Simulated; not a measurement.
# C2H5AlO: a spread of methods and bases, part 2 of 2

Gaussian basis; the settings change from run to run. The steps go on from the part before.

## 7. PBEsol/STO-3G

This run has atoms shaken by 0.15 Å, the search for lower states set to off.

in.yaml

```yaml
crystal:
  periodic: [false, false, false]
  atoms:
    - {symbol: C, position_ang: [0.298810, 0.902096, -0.900807]}
    - {symbol: C, position_ang: [-0.051624, -0.762267, -0.319228]}
    - {symbol: O, position_ang: [0.885250, -0.515777, 1.057450]}
    - {symbol: Al, position_ang: [-0.654933, -0.492812, 1.415275]}
    - {symbol: H, position_ang: [0.938273, 0.632653, -1.554858]}
    - {symbol: H, position_ang: [0.043604, 1.335908, -0.689616]}
    - {symbol: H, position_ang: [-0.795410, 0.895607, -1.906386]}
    - {symbol: H, position_ang: [-0.088990, -1.417662, -0.905500]}
    - {symbol: H, position_ang: [-1.164820, -0.527567, 3.118024]}
basis:
  gaussian: {orbitals: STO-3G}
hamiltonian: {xc: {name: PBEsol}}
scf: {lower_state_search: off}
output: {forces: true}
```

Command:

```console
$ dft run in.yaml --threads 2 --pin off --events-out ev --progress --plain --max-ram 4352MiB
```

What it wrote (excerpt; [...] marks lines left out):

```text
Functional definition: PBEsol
  name "PBEsol"
  cite "Perdew et al., Phys. Rev. Lett. 100, 136406 (2008) doi:10.1103/PhysRevLett.100.136406"
  cite "Perdew, Burke & Ernzerhof, Phys. Rev. Lett. 77, 3865 (1996) doi:10.1103/PhysRevLett.77.3865"
  parent pbesol
[...]
378 factors; integrals over basis functions are off by at most 6.9e-5 eV
[...]
mean field -10597.95411419 eV, -389.4676301452 hartree, gradient 9.4e-6 eV, S^2 0.000000; 0 other end points of the search recorded, 0 dependent functions left out
[...]
reference -10597.95413535 eV, -389.4676309230 hartree; 19, 19 occupied and 10, 10 virtual orbitals, 378 factors
Total energy: -10597.95413535 eV, -389.4676309230 hartree
Atom 0 at     0.298810     0.902096    -0.900807 Å, force    48.343975  -110.964919   -54.097394 eV/Å
Atom 1 at    -0.051624    -0.762267    -0.319228 Å, force     1.180199    18.915774    14.156548 eV/Å
Atom 2 at     0.885250    -0.515777     1.057450 Å, force     4.950793    -1.989951    -3.341627 eV/Å
Atom 3 at    -0.654933    -0.492812     1.415275 Å, force    -6.129985    -0.317926     5.082421 eV/Å
Atom 4 at     0.938273     0.632653    -1.554858 Å, force     6.707864    -0.388059    -4.599871 eV/Å
Atom 5 at     0.043604     1.335908    -0.689616 Å, force   -59.856856   107.029929    54.450020 eV/Å
Atom 6 at    -0.795410     0.895607    -1.906386 Å, force     3.652697    -0.033731     3.097679 eV/Å
Atom 7 at    -0.088990    -1.417662    -0.905500 Å, force     0.645271   -12.421922   -11.226298 eV/Å
Atom 8 at    -1.164820    -0.527567     3.118024 Å, force     0.506041     0.170804    -3.521477 eV/Å
Dipole moment:    -0.457502    -0.153832    -0.017016 e Å
Checks for a lower state left out: stability, starts, cluster_reference, orbital_swaps, neighbouring_geometries, increment
```

Wall time 0.45 s (2 threads of Arm Neoverse V2, shared host).

Largest force 134.175 eV/Å, dipole 2.32 D.

## 8. PBE0-DH/ANO-RCC-VTZP

Set apart from the defaults: unrestricted orbitals.

in.yaml

```yaml
crystal:
  periodic: [false, false, false]
  atoms:
    - {symbol: C, position_ang: [0.149816, 0.638437, -1.058337]}
    - {symbol: C, position_ang: [0.082815, -0.530545, -0.119834]}
    - {symbol: O, position_ang: [0.998161, -0.413506, 1.044979]}
    - {symbol: Al, position_ang: [-0.593602, -0.544989, 1.648643]}
    - {symbol: H, position_ang: [1.142217, 0.700559, -1.521070]}
    - {symbol: H, position_ang: [-0.040888, 1.589939, -0.556124]}
    - {symbol: H, position_ang: [-0.588127, 0.523967, -1.857183]}
    - {symbol: H, position_ang: [0.251850, -1.475049, -0.642912]}
    - {symbol: H, position_ang: [-1.313743, -0.535215, 3.044838]}
basis:
  gaussian: {orbitals: ANO-RCC-VTZP}
magnetization: {spin_polarized: true, initial_magnetization: 0}
hamiltonian: {xc: {name: PBE0-DH}}
```

Launched as before.

What it wrote (excerpt; [...] marks lines left out):

```text
Functional definition: PBE0-DH
  name "PBE0-DH"
  cite "Brémond & Adamo, J. Chem. Phys. 135, 024106 (2011) doi:10.1063/1.3604569"
  cite "Perdew, Burke & Ernzerhof, Phys. Rev. Lett. 77, 3865 (1996) doi:10.1103/PhysRevLett.77.3865"
[...]
1149 factors; integrals over basis functions are off by at most 1.1e-3 eV
[...]
mean field -10803.51219000 eV, -397.0217500989 hartree, gradient 8.9e-6 eV, S^2 0.000000; 0 other end points of the search recorded, 0 dependent functions left out
8 core orbitals not correlated: weight in the atoms' cores, before any rotation towards them, 1.000 or more for the frozen orbitals, at most 0.000 for the correlated occupied ones
reference -10803.51222116 eV, -397.0217512441 hartree; 11, 11 occupied and 175, 175 virtual orbitals, 1149 factors
second order -22.29260817 eV of doubles, -0.00000000 eV of singles
Total energy: -10806.29879718 eV, -397.1241560240 hartree
Relativity: scalar
```

Run time: 13 s. Hardware: 2 threads of Arm Neoverse V2, shared host; peak memory 0.55 GiB.

⟨S²⟩ 0.000.

## 9. PBE/cc-pVTZ

Options: charge -1, multiplicity 2, D3(BJ) dispersion, high accuracy, the search for lower states set to light.

in.yaml: that of step 8 with these lines changed.

```diff
@@ -13,4 +13,7 @@
 basis:
-  gaussian: {orbitals: ANO-RCC-VTZP}
-magnetization: {spin_polarized: true, initial_magnetization: 0}
-hamiltonian: {xc: {name: PBE0-DH}}
+  gaussian: {orbitals: cc-pVTZ}
+total_charge: -1
+magnetization: {spin_polarized: true, initial_magnetization: 1}
+hamiltonian: {xc: {name: PBE}, dispersion: d3bj}
+accuracy: high
+scf: {lower_state_search: light}
```

Launched as before.

What it wrote:

```text
Functional definition: PBE
  name "PBE"
  cite "Perdew, Burke & Ernzerhof, Phys. Rev. Lett. 77, 3865 (1996) doi:10.1103/PhysRevLett.77.3865"
  parent pbe
  parameter kappa = 0.804
  parameter beta = 0.06672455060314922
  exchange = pbe_x(kappa = kappa, mu = beta*pi^2/3)
  correlation = pbe_c(beta = beta)
3454 factors; integrals over basis functions are off by at most 3.3e-9 eV
mean field evaluation 1: about -10785.0962 eV, gradient 3.3e1 eV
mean field evaluation 2: about -10767.1387 eV, gradient 6.4e1 eV
mean field evaluation 4: about -10790.8994 eV, gradient 7.5e0 eV
mean field evaluation 8: about -10791.1242 eV, gradient 3.3e-1 eV
mean field evaluation 16: about -10791.1250 eV, gradient 1.6e-4 eV
mean field evaluation 32: about -10789.7544 eV, gradient 3.4e0 eV
mean field -10791.12503190 eV, -396.5665304350 hartree, gradient 2.7e-8 eV, S^2 0.758025; 3 other end points of the search recorded, 0 dependent functions left out
reference -10791.12503607 eV, -396.5665305884 hartree; 20, 19 occupied and 174, 175 virtual orbitals, 3454 factors
Total energy: -10791.27203546 eV, -396.5719327163 hartree
```

Wall time 19 s (2 threads of Arm Neoverse V2, shared host); peak memory 1 GiB.

⟨S²⟩ 0.758.

## 10. CAM-B3LYP/def2-SVP

Set apart from the defaults: charge +1, multiplicity 2, D3(BJ) with three-body dispersion, relativity set to scalar, high accuracy.

in.yaml: that of step 9 with these lines changed.

```diff
@@ -13,7 +13,7 @@
 basis:
-  gaussian: {orbitals: cc-pVTZ}
-total_charge: -1
+  gaussian: {orbitals: def2-SVP}
+total_charge: 1
 magnetization: {spin_polarized: true, initial_magnetization: 1}
-hamiltonian: {xc: {name: PBE}, dispersion: d3bj}
+hamiltonian: {xc: {name: CAM-B3LYP}, dispersion: d3bjatm, pseudopotentials: {relativity: scalar}}
 accuracy: high
-scf: {lower_state_search: light}
+output: {forces: true}
```

The command is unchanged.

What it wrote (excerpt; [...] marks lines left out):

```text
Functional definition: CAM-B3LYP
  name "CAM-B3LYP"
  cite "Yanai, Tew & Handy, Chem. Phys. Lett. 393, 51 (2004) doi:10.1016/j.cplett.2004.06.011"
  cite "Iikura, Tsuneda, Yanai & Hirao, J. Chem. Phys. 115, 3540 (2001) doi:10.1063/1.1383587"
  cite "Becke, Phys. Rev. A 38, 3098 (1988) doi:10.1103/PhysRevA.38.3098"
  cite "Lee, Yang & Parr, Phys. Rev. B 37, 785 (1988) doi:10.1103/PhysRevB.37.785"
  cite "Vosko, Wilk & Nusair, Can. J. Phys. 58, 1200 (1980) doi:10.1139/p80-159"
[...]
  # Exact exchange under (alpha + beta erf(omega r))/r, Becke's under what is left of 1/r.
[...]
1984 factors; integrals over basis functions are off by at most 3.9e-9 eV
400 factors; integrals over basis functions are off by at most 2.7e-9 eV
[...]
mean field -10795.68573727 eV, -396.7341332662 hartree, gradient 8.1e-8 eV, S^2 0.754303; 2 other end points of the search recorded, 0 dependent functions left out
[...]
Total energy: -10795.80254947 eV, -396.7384260352 hartree
Relativity: scalar
Atom 0 at     0.149816     0.638437    -1.058337 Å, force    -1.145658    -0.111319     0.533942 eV/Å
Atom 1 at     0.082815    -0.530545    -0.119834 Å, force     4.617030     1.213261    -1.723469 eV/Å
Atom 2 at     0.998161    -0.413506     1.044979 Å, force    -1.988823    -0.266874    -2.020533 eV/Å
Atom 3 at    -0.593602    -0.544989     1.648643 Å, force    -0.987525    -0.041782     3.660568 eV/Å
Atom 4 at     1.142217     0.700559    -1.521070 Å, force     0.324917    -0.217507     0.031459 eV/Å
Atom 5 at    -0.040888     1.589939    -0.556124 Å, force     0.068025     0.289627     0.112874 eV/Å
Atom 6 at    -0.588127     0.523967    -1.857183 Å, force    -0.102806    -0.063610    -0.220854 eV/Å
Atom 7 at     0.251850    -1.475049    -0.642912 Å, force    -0.655525    -0.750428     0.152281 eV/Å
Atom 8 at    -1.313743    -0.535215     3.044838 Å, force    -0.129635    -0.051368    -0.526267 eV/Å
Dipole moment:    -0.681711    -0.180236     0.103982 e Å
```

Run time: 10 s. Hardware: 2 threads of Arm Neoverse V2, shared host; peak memory 0.44 GiB.

Largest force 5.075 eV/Å, ⟨S²⟩ 0.754.

## 11. The runs in one table

| level | charge | multiplicity | geometry | functions | energy (eV) | time |
| --- | --- | --- | --- | --- | --- | --- |
| rPW86-PBE/def2-SVP | 0 | 1 | relaxed | 85 | -10822.170 | 8.5 s |
| wB97X-V/aug-cc-pVTZ | 0 | 1 | relaxed | 303 | -10797.965 | 20 s |
| PBE-QIDH/def2-mTZVPP | 0 | 1 | relaxed | 109 | -10788.126 | 5.5 s |
| LC-wPBE/6-31G* | 0 | 1 | shaken | 74 | -10778.511 | 1.4 s |
| wPBEh/def2-SVP | 0 | 1 | relaxed | 85 | -10785.986 | 1.1 s |
| PBEsol/STO-3G | 0 | 1 | shaken | 29 | -10597.954 | 0.45 s |
| PBE0-DH/ANO-RCC-VTZP | 0 | 1 | relaxed | 194 | -10806.299 | 13 s |
| PBE/cc-pVTZ | -1 | 2 | relaxed | 194 | -10791.272 | 19 s |
| CAM-B3LYP/def2-SVP | 1 | 2 | relaxed | 85 | -10795.803 | 10 s |

## 12. What came out

This closing draws on all 2 parts.

```
                                         quantity                      value
                                             runs                          9
                                         quickest      PBEsol/STO-3G, 0.45 s
                                          slowest  wB97X-V/aug-cc-pVTZ, 20 s
spread of total energies, same state and geometry                    36.2 eV
                  dipole, same state and geometry             1.86 to 2.58 D
```

Run time spans a factor of 43, from PBEsol/STO-3G to wB97X-V/aug-cc-pVTZ. The jobs differ in tasks and options as well as level. The totals spread over 36 eV; they can't be compared across methods or bases. Some of these runs are scalar-relativistic and others not, which shifts the totals of all-electron atoms past neon by eV; core potentials, where a basis has them, take the core out of the total altogether. At the PBE0-D4/def2-TZVP geometry and in the same state, runs without warnings or point charges leave forces up to 1.26 eV/Å (rPW86-PBE/def2-SVP), against 134.2 eV/Å where the atoms were moved. At that geometry and state the dipole changes by 39 % between the lowest and highest value.
